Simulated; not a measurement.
# Na: a listed cell, distorted in several ways

How do energy, forces, pressure and gap of Na change under moves of single atoms, random distortions, further strains and shifts, swapped elements, distortions that keep the symmetry, other functionals? Each case is one self-consistent run.

Computed with an electronic-structure code (DFT PBEsol, scalar-relativistic, plane waves, PAW, unless a step's input says otherwise).

1 further run of the same task is left out (set aside as unsound or not needed).

## Step 1: The system as given

The structure is hexagonal, space group P6_3/mmc (No. 194). Conventional cell: a = 3.767 Å, b = 3.767 Å, c = 6.154 Å, α = 90.00°, β = 90.00°, γ = 120.00°. Na (site symmetry -6m2) is surrounded by 12 Na at 3.77 Å.

Structure file:

```cif
data_structure
_symmetry_space_group_name_H-M 'P6_3/mmc'
_symmetry_Int_Tables_number 194
_cell_length_a 3.7670
_cell_length_b 3.7670
_cell_length_c 6.1540
_cell_angle_alpha 90.000
_cell_angle_beta 90.000
_cell_angle_gamma 120.000
_cell_volume 75.63
loop_
_atom_site_label
_atom_site_type_symbol
_atom_site_symmetry_multiplicity
_atom_site_Wyckoff_symbol
_atom_site_fract_x
_atom_site_fract_y
_atom_site_fract_z
_atom_site_occupancy
Na1 Na 2 c 0.33333 0.66667 0.25000 1
```

The structure comes from the Crystallography Open Database.

## Step 2: A change within the space group

What differs from the listed cell: strain xx, yy, zz, yz, xz, xy = -2.5, -2.5, -4.0, +0.0, +0.0, +0.0 %.

File input.yaml:

```yaml
crystal:
  lattice:
    - [3.6710178122, 0.0, 0.0]
    - [-1.8355089061, 3.1791946831, 0.0]
    - [0.0, 0.0, 5.90488608]
  atoms:
    - { symbol: Na, position: [0.3333333333, 0.6666666667, 0.25] }
    - { symbol: Na, position: [0.6666666667, 0.3333333333, 0.75] }
basis:
  ecutwfc: 420
kpoints:
  mp_grid: { grid: [15, 15, 8] }
hamiltonian:
  xc: pbesol
scf:
  occupations: { method: gaussian, width: 0.1 }
output:
  forces: true
  stress: true
  eigenvalues: true
```

The run is started by

```
> dft run input.yaml --threads 1 --pin off --max-ram 1331MiB --backend cpu --events-out ev --progress --plain --runs-dir out
```

Standard output, cut to the lines that bear on the results:

```text
Warning: RAYON_NUM_THREADS=1 ignored (pool sized by the plan → 1); use --threads N
[...]
Pseudopotentials: kind: paw
Pseudopotential: Na, paw, valence charge 9, recommended cutoff 420 eV (normal), Na.paw
Functional definition: PBEsol
[...]
Crystal: 2 atoms, lattice volume = 68.915 Å³
Basis set: ecut = 420 eV, 1339 PW (Γ), exchange–correlation on 50×50×80 points (8 copies of the dense FFT grid, shifted against one another)
Bands: 13, of which v1, the nominal top of the filled ones, is band 9 counted from 1 (8 counted from 0)
Symmetry: 24 space group operations
Space group: P63/mmc (ITA 194), of the structure as read, at distance tolerance 4.1e-5 Å
k-points: 135 of 1800
[...]
SCF iter   1: F=—  HF=-2951.735695 eV  |F-HF|=—  |Δ(HF+E_count)|=         —  Δρ=1.74e-3  dr2=9.24e-4  ethr=1.77e-3  ⟨swp⟩=4.1  Hψ=8854  notcnv=0
[...]
SCF iter   6: F=-2951.734177 eV  HF=-2951.734177 eV  |F-HF|=9.28e-9  |Δ(HF+E_count)|=   1.94e-8  Δρ=6.79e-6  dr2=1.75e-8  ethr=5.56e-10  ⟨swp⟩=4.5  Hψ=5902  notcnv=0
[...]
SCF converged after 6 iterations
Free energy (F): -2951.734177 eV
[...]
E sigma→0 (E₀):  -2951.731236 eV
Entropy (-TS):   -0.005882 eV (-2.941 meV/atom)
Fermi energy:    2.054642 eV
[...]
--- Forces (eV/Å), atoms counted from 1 ---
  atom   1  Na     0.00000000     0.00000000    -0.00000000
  atom   2  Na     0.00000000    -0.00000000     0.00000000
[...]
--- Stress (GPa, compression-positive) ---
        0.433185       0.000000       0.000000
       -0.000000       0.433185       0.000000
        0.000000       0.000000       0.550620
  P = ⅓ Tr σ = 0.4723 GPa (4.723 kbar)
--- Band table (eV; the first three rows and the last of 135) ---
  k-point 0: bands = ["-50.6298", "-50.6270", "-22.7420", "-22.7008", "-22.7008", "-22.6941", "-22.6940", "-22.6940", "-1.3927", "2.6609", "3.1745", "12.2904", "12.2904"]
[...]
```

Run time: 10 s. Hardware: 1 thread of an x86-64 CPU, shared host; peak memory 0.4 GiB.

## Step 3: A change within the space group


input.yaml: that of step 2 with these lines changed.

```diff
@@ -2,5 +2,5 @@
   lattice:
-    - [3.6710178122, 0.0, 0.0]
-    - [-1.8355089061, 3.1791946831, 0.0]
-    - [0.0, 0.0, 5.90488608]
+    - [3.6850687259, 0.0, 0.0]
+    - [-1.842534363, 3.1913631313, 0.0]
+    - [0.0, 0.0, 6.1124605]
   atoms:
```

The run is started by

```
> dft run input.yaml --threads 1 --pin off --max-ram 1331MiB --backend cpu --events-out ev --progress --plain --runs-dir out
```

Standard output, cut to the lines that bear on the results:

```text
Warning: RAYON_NUM_THREADS=1 ignored (pool sized by the plan → 1); use --threads N
[...]
[... 3 set-up lines as earlier in the session ...]
[...]
Crystal: 2 atoms, lattice volume = 71.885 Å³
Basis set: ecut = 420 eV, 1401 PW (Γ), exchange–correlation on 50×50×90 points (8 copies of the dense FFT grid, shifted against one another)
Bands: 13, of which v1, the nominal top of the filled ones, is band 9 counted from 1 (8 counted from 0)
[... 1 set-up line as earlier in the session ...]
Space group: P63/mmc (ITA 194), of the structure as read, at distance tolerance 4.2e-5 Å
k-points: 135 of 1800
[...]
SCF iter   1: F=—  HF=-2951.740535 eV  |F-HF|=—  |Δ(HF+E_count)|=         —  Δρ=1.65e-3  dr2=8.88e-4  ethr=1.77e-3  ⟨swp⟩=4.1  Hψ=8877  notcnv=0
[...]
SCF iter   6: F=-2951.739066 eV  HF=-2951.739066 eV  |F-HF|=3.28e-10  |Δ(HF+E_count)|=   2.58e-7  Δρ=3.61e-6  dr2=8.17e-9  ethr=5.56e-10  ⟨swp⟩=5.4  Hψ=8182  notcnv=0
[...]
SCF converged after 6 iterations
Free energy (F): -2951.739066 eV
[...]
E sigma→0 (E₀):  -2951.736289 eV
Entropy (-TS):   -0.005552 eV (-2.776 meV/atom)
Fermi energy:    1.867453 eV
[...]
--- Forces (eV/Å), atoms counted from 1 ---
  atom   1  Na    -0.00000000    -0.00000000     0.00000000
  atom   2  Na     0.00000000     0.00000000     0.00000000
[...]
--- Stress (GPa, compression-positive) ---
        0.159571       0.000000       0.000000
        0.000000       0.159571       0.000000
        0.000000       0.000000      -0.025745
  P = ⅓ Tr σ = 0.0978 GPa (0.978 kbar)
--- Band table (eV; the first three rows and the last of 135) ---
  k-point 0: bands = ["-50.8471", "-50.8451", "-22.9509", "-22.9185", "-22.9185", "-22.9135", "-22.9135", "-22.9129", "-1.4898", "2.3238", "2.7556", "12.1210", "12.1210"]
[...]
```

Wall time 10 s (1 thread of an x86-64 CPU, shared host); peak memory 0.4 GiB.

## Step 4: Functional and cell changed: PBE


input.yaml: that of step 3 with these lines changed.

```diff
@@ -2,5 +2,5 @@
   lattice:
-    - [3.6850687259, 0.0, 0.0]
-    - [-1.842534363, 3.1913631313, 0.0]
-    - [0.0, 0.0, 6.1124605]
+    - [3.7374300398, 0.0, 0.0]
+    - [-1.8687150199, 3.2367093593, 0.0]
+    - [0.0, 0.0, 6.6595511]
   atoms:
@@ -13,3 +13,3 @@
 hamiltonian:
-  xc: pbesol
+  xc: pbe
 scf:
@@ -20 +20,2 @@
   eigenvalues: true
+  populations: true
```

The run is started by

```
> dft run input.yaml --threads 1 --pin off --max-ram 1331MiB --backend cpu --events-out ev --progress --plain --runs-dir out
```

Standard output, cut to the lines that bear on the results:

```text
Warning: RAYON_NUM_THREADS=1 ignored (pool sized by the plan → 1); use --threads N
[...]
[... 2 set-up lines as earlier in the session ...]
Functional definition: PBE
[...]
Crystal: 2 atoms, lattice volume = 80.560 Å³
Basis set: ecut = 420 eV, 1583 PW (Γ), exchange–correlation on 50×50×90 points (8 copies of the dense FFT grid, shifted against one another)
Bands: 13, of which v1, the nominal top of the filled ones, is band 9 counted from 1 (8 counted from 0)
[... 1 set-up line as earlier in the session ...]
Space group: P63/mmc (ITA 194), of the structure as read, at distance tolerance 4.3e-5 Å
k-points: 135 of 1800
[...]
SCF iter   1: F=—  HF=-2972.809976 eV  |F-HF|=—  |Δ(HF+E_count)|=         —  Δρ=5.60e-4  dr2=1.64e-4  ethr=1.77e-3  ⟨swp⟩=4.1  Hψ=8848  notcnv=0
[...]
SCF iter   6: F=-2972.809443 eV  HF=-2972.809443 eV  |F-HF|=6.50e-9  |Δ(HF+E_count)|=   4.60e-8  Δρ=5.79e-6  dr2=1.59e-8  ethr=5.56e-10  ⟨swp⟩=5.0  Hψ=7238  notcnv=0
[...]
SCF converged after 6 iterations
Free energy (F): -2972.809443 eV
[...]
E sigma→0 (E₀):  -2972.806511 eV
Entropy (-TS):   -0.005864 eV (-2.932 meV/atom)
Fermi energy:    1.425111 eV
[...]
--- Forces (eV/Å), atoms counted from 1 ---
  atom   1  Na    -0.00000000    -0.00000000     0.00000000
  atom   2  Na     0.00000000     0.00000000    -0.00000000
[...]
--- Stress (GPa, compression-positive) ---
       -0.235658      -0.000000       0.000000
       -0.000000      -0.235658      -0.000000
        0.000000      -0.000000      -1.083218
  P = ⅓ Tr σ = -0.5182 GPa (-5.182 kbar)
--- Band table (eV; the first three rows and the last of 135) ---
  k-point 0: bands = ["-51.6648", "-51.6640", "-23.5902", "-23.5746", "-23.5746", "-23.5724", "-23.5724", "-23.5705", "-1.7062", "1.6195", "1.7789", "10.7829", "11.5751"]
[...]
--- Löwdin populations: 2 sites ---
  site symbol       q [e]
     0     Na      8.9614
     1     Na      8.9614
  spilling = 0.004289 (of n_electrons = 18.000000)
```

Wall time 15 s (1 thread of an x86-64 CPU, shared host); peak memory 0.4 GiB.

By site:

```
atom  Löwdin electrons
 Na1              8.96
 Na2              8.96
```

## Step 5: One atom moved

Against the listed cell: atom 2 (Na) moved by 0.05 Å.

File input.yaml:

```yaml
crystal:
  lattice:
    - [3.7670009976, 0.0, 0.0]
    - [-1.8835004988, 3.26231856, 0.0]
    - [0.0, 0.0, 6.154]
  atoms:
    - { symbol: Na, position: [0.3333333333, 0.6666666667, 0.25] }
    - { symbol: Na, position: [0.669305131, 0.3346176959, 0.7571774456] }
basis:
  ecutwfc: 420
kpoints:
  mp_grid: { grid: [12, 12, 6] }
hamiltonian:
  xc: pbesol
scf:
  occupations: { method: gaussian, width: 0.1 }
output:
  forces: true
  stress: true
  eigenvalues: true
  populations: true
```

The run is started by

```
> dft run input.yaml --threads 1 --pin off --max-ram 1331MiB --backend cpu --events-out ev --progress --plain --runs-dir out
```

Standard output, cut to the lines that bear on the results:

```text
Warning: RAYON_NUM_THREADS=1 ignored (pool sized by the plan → 1); use --threads N
[...]
[... 3 set-up lines as earlier in the session ...]
[...]
Crystal: 2 atoms, lattice volume = 75.627 Å³
Basis set: ecut = 420 eV, 1473 PW (Γ), exchange–correlation on 54×54×90 points (8 copies of the dense FFT grid, shifted against one another)
Bands: 13, of which v1, the nominal top of the filled ones, is band 9 counted from 1 (8 counted from 0)
Symmetry: 2 space group operations
Space group: P-1 (ITA 2), of the structure as read, at distance tolerance 4.2e-5 Å
k-points: 436 of 864
[...]
SCF iter   1: F=—  HF=-2951.741652 eV  |F-HF|=—  |Δ(HF+E_count)|=         —  Δρ=1.57e-3  dr2=8.73e-4  ethr=1.77e-3  ⟨swp⟩=4.0  Hψ=28403  notcnv=0
[...]
SCF iter   6: F=-2951.740258 eV  HF=-2951.740258 eV  |F-HF|=2.48e-9  |Δ(HF+E_count)|=   6.90e-8  Δρ=2.10e-6  dr2=9.45e-9  ethr=5.56e-10  ⟨swp⟩=5.1  Hψ=22998  notcnv=0
[...]
SCF converged after 6 iterations
Free energy (F): -2951.740258 eV
[...]
E sigma→0 (E₀):  -2951.737473 eV
Entropy (-TS):   -0.005571 eV (-2.786 meV/atom)
Fermi energy:    1.571361 eV
[...]
--- Forces (eV/Å), atoms counted from 1 ---
  atom   1  Na     0.00093917     0.00052389     0.03037831
  atom   2  Na    -0.00093917    -0.00052389    -0.03037831
[...]
--- Stress (GPa, compression-positive) ---
       -0.296368       0.005521       0.000438
        0.005521      -0.302519       0.000244
        0.000438       0.000244      -0.248949
  P = ⅓ Tr σ = -0.2826 GPa (-2.826 kbar)
--- Band table (eV; the first three rows and the last of 436) ---
  k-point 0: bands = ["-51.1007", "-51.0990", "-23.2015", "-23.1736", "-23.1734", "-23.1688", "-23.1688", "-23.1685", "-1.5991", "2.1729", "2.5801", "11.4910", "11.4948"]
[...]
--- Löwdin populations: 2 sites ---
  site symbol       q [e]
     0     Na      8.9634
     1     Na      8.9634
  spilling = 0.004063 (of n_electrons = 18.000000)
```

Wall time 43 s (1 thread of an x86-64 CPU, shared host); peak memory 0.61 GiB.

Per atom:

```
atom  Löwdin electrons
 Na1              8.96
 Na2              8.96
```

## Step 6: Substitution of an element, cell strained: Na → Rb, first probe

What differs from the listed cell: Rb takes all sites of Na, and lengths are scaled by 1.195 as a first guess of the size; strain xx, yy, zz, yz, xz, xy = +3.8, +3.8, +3.8, +0.0, +0.0, +0.0 %.

File input.yaml:

```yaml
crystal:
  lattice:
    - [4.6743678773, 0.0, 0.0]
    - [-2.3371839387, 4.0481213284, 0.0]
    - [0.0, 0.0, 7.6363292538]
  atoms:
    - { symbol: Rb, position: [0.3333333333, 0.6666666667, 0.25] }
    - { symbol: Rb, position: [0.6666666667, 0.3333333333, 0.75] }
basis:
  ecutwfc: 420
kpoints:
  mp_grid: { grid: [6, 6, 4] }
hamiltonian:
  xc: pbesol
scf:
  occupations: { method: gaussian, width: 0.1 }
output:
  forces: true
  stress: true
  eigenvalues: true
```

The run is started by

```
> dft run input.yaml --threads 1 --pin off --max-ram 1331MiB --backend cpu --events-out ev --progress --plain --runs-dir out
```

Standard output, cut to the lines that bear on the results:

```text
Warning: RAYON_NUM_THREADS=1 ignored (pool sized by the plan → 1); use --threads N
[...]
[... 1 set-up line as earlier in the session ...]
Pseudopotential: Rb, paw, valence charge 9, recommended cutoff 420 eV (normal), Rb.paw
[... 1 set-up line as earlier in the session ...]
[...]
Crystal: 2 atoms, lattice volume = 144.498 Å³
Basis set: ecut = 420 eV, 2803 PW (Γ), exchange–correlation on 64×64×108 points (8 copies of the dense FFT grid, shifted against one another)
Bands: 13, of which v1, the nominal top of the filled ones, is band 9 counted from 1 (8 counted from 0)
[... 1 set-up line as earlier in the session ...]
Space group: P63/mmc (ITA 194), of the structure as read, at distance tolerance 5.2e-5 Å
k-points: 21 of 144
[...]
SCF iter   1: F=—  HF=-6433.929208 eV  |F-HF|=—  |Δ(HF+E_count)|=         —  Δρ=7.13e-4  dr2=3.37e-4  ethr=1.77e-3  ⟨swp⟩=7.2  Hψ=1824  notcnv=0
[...]
SCF iter   6: F=-6433.929808 eV  HF=-6433.929808 eV  |F-HF|=5.28e-10  |Δ(HF+E_count)|=   2.73e-8  Δρ=8.21e-7  dr2=1.25e-9  ethr=1.61e-10  ⟨swp⟩=3.1  Hψ=1219  notcnv=0
[...]
SCF converged after 6 iterations
Free energy (F): -6433.929808 eV
[...]
E sigma→0 (E₀):  -6433.927076 eV
Entropy (-TS):   -0.005464 eV (-2.732 meV/atom)
Fermi energy:    2.930426 eV
[...]
--- Forces (eV/Å), atoms counted from 1 ---
  atom   1  Rb     0.00000000     0.00000000     0.00000000
  atom   2  Rb    -0.00000000    -0.00000000    -0.00000000
[...]
--- Stress (GPa, compression-positive) ---
        0.848965      -0.000000      -0.000000
       -0.000000       0.848965      -0.000000
       -0.000000      -0.000000       0.592447
  P = ⅓ Tr σ = 0.7635 GPa (7.635 kbar)
--- Band table (eV; the first three rows and the last of 21) ---
  k-point 0: bands = ["-25.8044", "-25.7928", "-10.0242", "-9.8424", "-9.8424", "-9.8152", "-9.8152", "-9.8149", "0.6450", "3.0083", "3.7863", "6.5934", "6.5934"]
[...]
```

Run time: 4.6 s. Hardware: 1 thread of an x86-64 CPU, shared host; peak memory 0.36 GiB.

(Continued in part 2 of 2.)
